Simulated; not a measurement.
# C₇H₈S: a spread of methods and bases, part 2 of 2

Gaussian basis; the settings change from run to run. Earlier steps stand in the parts before.

## Step 8: MP2/cc-pVDZ

in.yaml

```yaml
crystal:
  periodic: [false, false, false]
  atoms:
    - {symbol: S, position_ang: [1.701127, -1.262686, 2.337114]}
    - {symbol: C, position_ang: [1.502367, -1.298861, 0.528055]}
    - {symbol: C, position_ang: [0.395194, -0.427326, 0.026430]}
    - {symbol: C, position_ang: [0.684398, 0.732117, -0.683068]}
    - {symbol: C, position_ang: [-0.334513, 1.554338, -1.143813]}
    - {symbol: C, position_ang: [-1.656939, 1.221808, -0.900670]}
    - {symbol: C, position_ang: [-1.955301, 0.064099, -0.193239]}
    - {symbol: C, position_ang: [-0.937247, -0.751223, 0.268519]}
    - {symbol: H, position_ang: [1.811854, 0.070673, 2.446575]}
    - {symbol: H, position_ang: [1.305638, -2.350343, 0.306189]}
    - {symbol: H, position_ang: [2.448590, -1.034875, 0.054675]}
    - {symbol: H, position_ang: [1.719644, 0.992637, -0.879738]}
    - {symbol: H, position_ang: [-0.092110, 2.455086, -1.696185]}
    - {symbol: H, position_ang: [-2.454987, 1.860693, -1.260767]}
    - {symbol: H, position_ang: [-2.988286, -0.202759, -0.000924]}
    - {symbol: H, position_ang: [-1.172227, -1.646081, 0.835148]}
basis:
  gaussian: {orbitals: cc-pVDZ}
hamiltonian: {xc: {name: HF}}
correlation: {method: mp2}
```

Launch:

```sh
> dft run in.yaml --threads 2 --pin off --events-out ev --progress --plain --max-ram 32768MiB --backend cpu
```

What it wrote:

```text
Functional definition: HF
  name "HF"
  cite "Fock, Z. Phys. 61, 126 (1930) doi:10.1007/BF01340294"
  parent pbe
  exchange = exact_x
  correlation = 0
1463 factors; integrals over basis functions are off by at most 1.2e-3 eV
mean field evaluation 1: about -18153.7759 eV, gradient 3.3e1 eV
mean field evaluation 2: about -18154.1516 eV, gradient 3.3e1 eV
mean field evaluation 4: about -18157.8107 eV, gradient 4.3e0 eV
mean field evaluation 8: about -18157.8663 eV, gradient 2.0e-1 eV
mean field -18157.86648785 eV, -667.2892855846 hartree, gradient 9.2e-6 eV, S^2 0.000000; 0 other end points of the search recorded, 0 dependent functions left out; unrestricted orbitals would lower it
mean field evaluation 16: about -18157.9281 eV, gradient 1.6e-1 eV
12 core orbitals not correlated: weight in the atoms' cores, before any rotation towards them, 1.000 or more for the frozen orbitals, at most 0.000 for the correlated occupied ones
reference -18157.86648785 eV, -667.2892855846 hartree; 21, 21 occupied and 123, 123 virtual orbitals, 1463 factors
second order -28.76891986 eV of doubles, -0.00000000 eV of singles
Total energy: -18186.63540771 eV, -668.3465238892 hartree
```

Run time: 3.2 s. Hardware: 2 threads of AMD EPYC 7R13, shared host; peak memory 0.72 GiB.

## Step 9: SVWN5/def2-TZVPD

Options: unrestricted orbitals, atoms shaken by 0.08 Å.

in.yaml

```yaml
crystal:
  periodic: [false, false, false]
  atoms:
    - {symbol: S, position_ang: [1.661206, -1.318831, 2.349754]}
    - {symbol: C, position_ang: [1.496522, -1.334821, 0.550665]}
    - {symbol: C, position_ang: [0.409631, -0.421257, 0.048251]}
    - {symbol: C, position_ang: [0.831836, 0.747326, -0.723793]}
    - {symbol: C, position_ang: [-0.281897, 1.519536, -1.178028]}
    - {symbol: C, position_ang: [-1.641175, 1.184160, -0.849125]}
    - {symbol: C, position_ang: [-1.951825, 0.035521, -0.320327]}
    - {symbol: C, position_ang: [-0.809956, -0.784000, 0.148091]}
    - {symbol: H, position_ang: [1.788600, -0.188288, 2.294317]}
    - {symbol: H, position_ang: [1.228501, -2.248067, 0.289577]}
    - {symbol: H, position_ang: [2.582249, -1.139038, 0.117843]}
    - {symbol: H, position_ang: [1.709984, 0.952589, -0.852837]}
    - {symbol: H, position_ang: [-0.027860, 2.409068, -1.901865]}
    - {symbol: H, position_ang: [-2.523522, 1.927057, -1.346384]}
    - {symbol: H, position_ang: [-3.125783, -0.308630, -0.083501]}
    - {symbol: H, position_ang: [-1.252753, -1.791785, 0.796137]}
basis:
  gaussian: {orbitals: def2-TZVPD}
magnetization: {spin_polarized: true, initial_magnetization: 0}
hamiltonian: {xc: {name: SVWN5}}
output: {forces: true}
```

Launch:

```sh
> dft run in.yaml --threads 2 --pin off --events-out ev --progress --plain --max-ram 32768MiB --backend cuda --devices 0, --max-vram 18GiB
```

What it wrote:

```text
Functional definition: SVWN5
  name "SVWN5"
  cite "Dirac, Proc. Camb. Phil. Soc. 26, 376 (1930) doi:10.1017/S0305004100016108"
  cite "Slater, Phys. Rev. 81, 385 (1951) doi:10.1103/PhysRev.81.385"
  cite "Vosko, Wilk & Nusair, Can. J. Phys. 58, 1200 (1980) doi:10.1139/p80-159"
  exchange = slater_x
  correlation = vwn5_c
1919 factors; their error is unknown
mean field evaluation 1: about -18095.4169 eV, gradient 6.7e1 eV
mean field evaluation 2: about -17974.3437 eV, gradient 1.6e2 eV
mean field evaluation 4: about -18115.8281 eV, gradient 2.3e1 eV
mean field evaluation 8: about -18118.4661 eV, gradient 2.9e-1 eV
mean field evaluation 16: about -18118.4089 eV, gradient 3.6e-3 eV
mean field -18118.40889215 eV, -665.8392456880 hartree, gradient 4.5e-5 eV, S^2 0.000000; 0 other end points of the search recorded, 0 dependent functions left out
the calculation of the forces begins
reference -18118.40896216 eV, -665.8392482607 hartree; 33, 33 occupied and 344, 344 virtual orbitals, 1919 factors
Total energy: -18118.40896216 eV, -665.8392482607 hartree
Atom 0 at     1.661206    -1.318831     2.349754 Å, force    -1.152265    -9.155356     0.251358 eV/Å
Atom 1 at     1.496522    -1.334821     0.550665 Å, force     2.727044     4.372715     0.542958 eV/Å
Atom 2 at     0.409631    -0.421257     0.048251 Å, force     6.755254     1.864591    -1.509008 eV/Å
Atom 3 at     0.831836     0.747326    -0.723793 Å, force   -13.965564    -2.581289     2.208282 eV/Å
Atom 4 at    -0.281897     1.519536    -1.178028 Å, force     1.787621     0.523117    -0.521917 eV/Å
Atom 5 at    -1.641175     1.184160    -0.849125 Å, force    -0.439216     5.101466    -4.169682 eV/Å
Atom 6 at    -1.951825     0.035521    -0.320327 Å, force    -1.291105    -4.468707     3.096850 eV/Å
Atom 7 at    -0.809956    -0.784000     0.148091 Å, force    -9.088269    -2.802911     1.895584 eV/Å
Atom 8 at     1.788600    -0.188288     2.294317 Å, force     1.140299     9.548412     0.128077 eV/Å
Atom 9 at     1.228501    -2.248067     0.289577 Å, force    -1.072392    -4.788917    -1.206706 eV/Å
Atom 10 at     2.582249    -1.139038     0.117843 Å, force    -2.065137    -0.101513     0.455242 eV/Å
Atom 11 at     1.709984     0.952589    -0.852837 Å, force    10.045005     2.358558    -1.664649 eV/Å
Atom 12 at    -0.027860     2.409068    -1.901865 Å, force    -0.728775    -1.354388     1.465138 eV/Å
Atom 13 at    -2.523522     1.927057    -1.346384 Å, force     2.308205    -1.863155     1.478728 eV/Å
Atom 14 at    -3.125783    -0.308630    -0.083501 Å, force     3.212939     0.810472    -0.688980 eV/Å
Atom 15 at    -1.252753    -1.791785     0.796137 Å, force     1.826355     2.536902    -1.761274 eV/Å
Dipole moment:    -0.044711     0.111667    -0.284939 e Å
```

Wall time 6.5 s (1 × H100 (card shared with other runs) with 2 threads of AMD EPYC 7R13, shared host); peak host memory 0.91 GiB.

Largest force 14.373 eV/Å, dipole 1.49 D, ⟨S²⟩ 0.000.

## Step 10: B2GP-PLYP/def2-SVPD

Set apart from the defaults: charge +1, multiplicity 2, density fitting with def2-universal-jkfit.

in.yaml

```yaml
crystal:
  periodic: [false, false, false]
  atoms:
    - {symbol: S, position_ang: [1.701127, -1.262686, 2.337114]}
    - {symbol: C, position_ang: [1.502367, -1.298861, 0.528055]}
    - {symbol: C, position_ang: [0.395194, -0.427326, 0.026430]}
    - {symbol: C, position_ang: [0.684398, 0.732117, -0.683068]}
    - {symbol: C, position_ang: [-0.334513, 1.554338, -1.143813]}
    - {symbol: C, position_ang: [-1.656939, 1.221808, -0.900670]}
    - {symbol: C, position_ang: [-1.955301, 0.064099, -0.193239]}
    - {symbol: C, position_ang: [-0.937247, -0.751223, 0.268519]}
    - {symbol: H, position_ang: [1.811854, 0.070673, 2.446575]}
    - {symbol: H, position_ang: [1.305638, -2.350343, 0.306189]}
    - {symbol: H, position_ang: [2.448590, -1.034875, 0.054675]}
    - {symbol: H, position_ang: [1.719644, 0.992637, -0.879738]}
    - {symbol: H, position_ang: [-0.092110, 2.455086, -1.696185]}
    - {symbol: H, position_ang: [-2.454987, 1.860693, -1.260767]}
    - {symbol: H, position_ang: [-2.988286, -0.202759, -0.000924]}
    - {symbol: H, position_ang: [-1.172227, -1.646081, 0.835148]}
basis:
  gaussian: {orbitals: def2-SVPD, fitting: {mean_field: def2-universal-jkfit}}
total_charge: 1
magnetization: {spin_polarized: true, initial_magnetization: 1}
hamiltonian: {xc: {name: B2GP-PLYP}}
output: {forces: true}
```

Launch:

```sh
> dft run in.yaml --threads 2 --pin off --events-out ev --progress --plain --max-ram 32768MiB --backend cpu
```

What it wrote:

```text
Functional definition: B2GP-PLYP
  name "B2GP-PLYP"
  cite "Karton, Tarnopolsky, Lamère, Schatz & Martin, J. Phys. Chem. A 112, 12868 (2008) doi:10.1021/jp801805p"
  cite "Becke, Phys. Rev. A 38, 3098 (1988) doi:10.1103/PhysRevA.38.3098"
  cite "Lee, Yang & Parr, Phys. Rev. B 37, 785 (1988) doi:10.1103/PhysRevB.37.785"
  parameter a = 0.65
  parameter c = 0.36
  exchange = (1 - a)*b88_x + a*exact_x
  correlation = (1 - c)*lyp_c + c*(mp2_os + mp2_ss)
797 factors; integrals over basis functions are off by at most 3.3e-1 eV
mean field evaluation 1: about -18171.1652 eV, gradient 4.0e1 eV
mean field evaluation 2: about -18171.1636 eV, gradient 4.0e1 eV
mean field evaluation 4: about -18179.8729 eV, gradient 9.9e0 eV
mean field evaluation 8: about -18180.5684 eV, gradient 4.1e-1 eV
mean field evaluation 16: about -18180.6822 eV, gradient 5.9e-2 eV
mean field evaluation 32: about -18180.6494 eV, gradient 6.3e-1 eV
mean field -18180.68227115 eV, -668.1277501559 hartree, gradient 3.5e-6 eV, S^2 0.797119; 6 other end points of the search recorded, 0 dependent functions left out
12 core orbitals not correlated: weight in the atoms' cores, before any rotation towards them, 1.000 or more for the frozen orbitals, at most 0.000 for the correlated occupied ones
reference -18180.68243105 eV, -668.1277560318 hartree; 21, 20 occupied and 198, 199 virtual orbitals, 797 factors
second order -33.74090589 eV of doubles, -0.00000000 eV of singles
the calculation of the forces begins
Total energy: -18192.82915717 eV, -668.5741399835 hartree
Atom 0 at     1.701127    -1.262686     2.337114 Å, force    -0.938850     0.367502    -0.261167 eV/Å
Atom 1 at     1.502367    -1.298861     0.528055 Å, force     0.386907    -0.398441    -1.171866 eV/Å
Atom 2 at     0.395194    -0.427326     0.026430 Å, force     0.879185    -0.489833     1.195184 eV/Å
Atom 3 at     0.684398     0.732117    -0.683068 Å, force     0.384895     1.214959    -0.462451 eV/Å
Atom 4 at    -0.334513     1.554338    -1.143813 Å, force     1.187938     0.200466    -0.251343 eV/Å
Atom 5 at    -1.656939     1.221808    -0.900670 Å, force    -0.691608    -0.051290     0.075779 eV/Å
Atom 6 at    -1.955301     0.064099    -0.193239 Å, force    -0.385421    -0.462236     0.176913 eV/Å
Atom 7 at    -0.937247    -0.751223     0.268519 Å, force    -0.971545    -0.403146     0.735297 eV/Å
Atom 8 at     1.811854     0.070673     2.446575 Å, force     0.124558     0.250443     0.095912 eV/Å
Atom 9 at     1.305638    -2.350343     0.306189 Å, force     0.040587    -0.228032     0.026928 eV/Å
Atom 10 at     2.448590    -1.034875     0.054675 Å, force     0.185397    -0.060422     0.006141 eV/Å
Atom 11 at     1.719644     0.992637    -0.879738 Å, force     0.101978     0.090631    -0.045889 eV/Å
Atom 12 at    -0.092110     2.455086    -1.696185 Å, force     0.056461     0.077845    -0.118155 eV/Å
Atom 13 at    -2.454987     1.860693    -1.260767 Å, force    -0.126013     0.101134    -0.027007 eV/Å
Atom 14 at    -2.988286    -0.202759    -0.000924 Å, force    -0.125898    -0.059757     0.004519 eV/Å
Atom 15 at    -1.172227    -1.646081     0.835148 Å, force    -0.108572    -0.149825     0.021205 eV/Å
Dipole moment:     0.322569    -0.035920     0.185935 e Å
```

Wall time 90 s (2 threads of AMD EPYC 7R13, shared host); peak memory 1.1 GiB.

Largest force 1.562 eV/Å, ⟨S²⟩ 0.797.

## Step 11: The runs in one table

```tsv
level	charge	multiplicity	geometry	functions	energy (eV)	time
PBE-QIDH/aug-cc-pVDZ	0	1	relaxed	260	-18207.764	3 min
wPBEh/aug-pcseg-2	1	2	relaxed	556	-18207.961	37 s
wB97X/6-31G*	0	3	shaken	140	-18196.781	31 s
revPBE0/aug-cc-pVTZ	0	1	relaxed	556	-18222.954	8.5 s
r2SCAN0/def2-TZVPP	0	1	relaxed	371	-18222.034	19 s
B97/6-31++G**	-1	2	relaxed	204	-18220.312	5.8 min
MP2/cc-pVDZ	0	1	relaxed	156	-18186.635	3.2 s
SVWN5/def2-TZVPD	0	1	shaken	377	-18118.409	6.5 s
B2GP-PLYP/def2-SVPD	1	2	relaxed	231	-18192.829	90 s
```

## Step 12: Outcome

This closing draws on all 2 parts.

| quantity | value |
| --- | --- |
| runs | 9 |
| quickest | MP2/cc-pVDZ, 3.2 s |
| slowest | B97/6-31++G**, 5.8 min |
| spread of total energies, same state and geometry | 36.3 eV |

**Reading.** B97/6-31++G** took 109 times as long as MP2/cc-pVDZ. The jobs differ in tasks and options as well as level. Total energies at one charge and spin differ by 36 eV between levels, so only differences within one level mean anything. At the PBE0-D4/def2-TZVP geometry and in the same state, runs without warnings or point charges leave forces up to 0.26 eV/Å (PBE-QIDH/aug-cc-pVDZ), against 14.4 eV/Å where the atoms were moved.
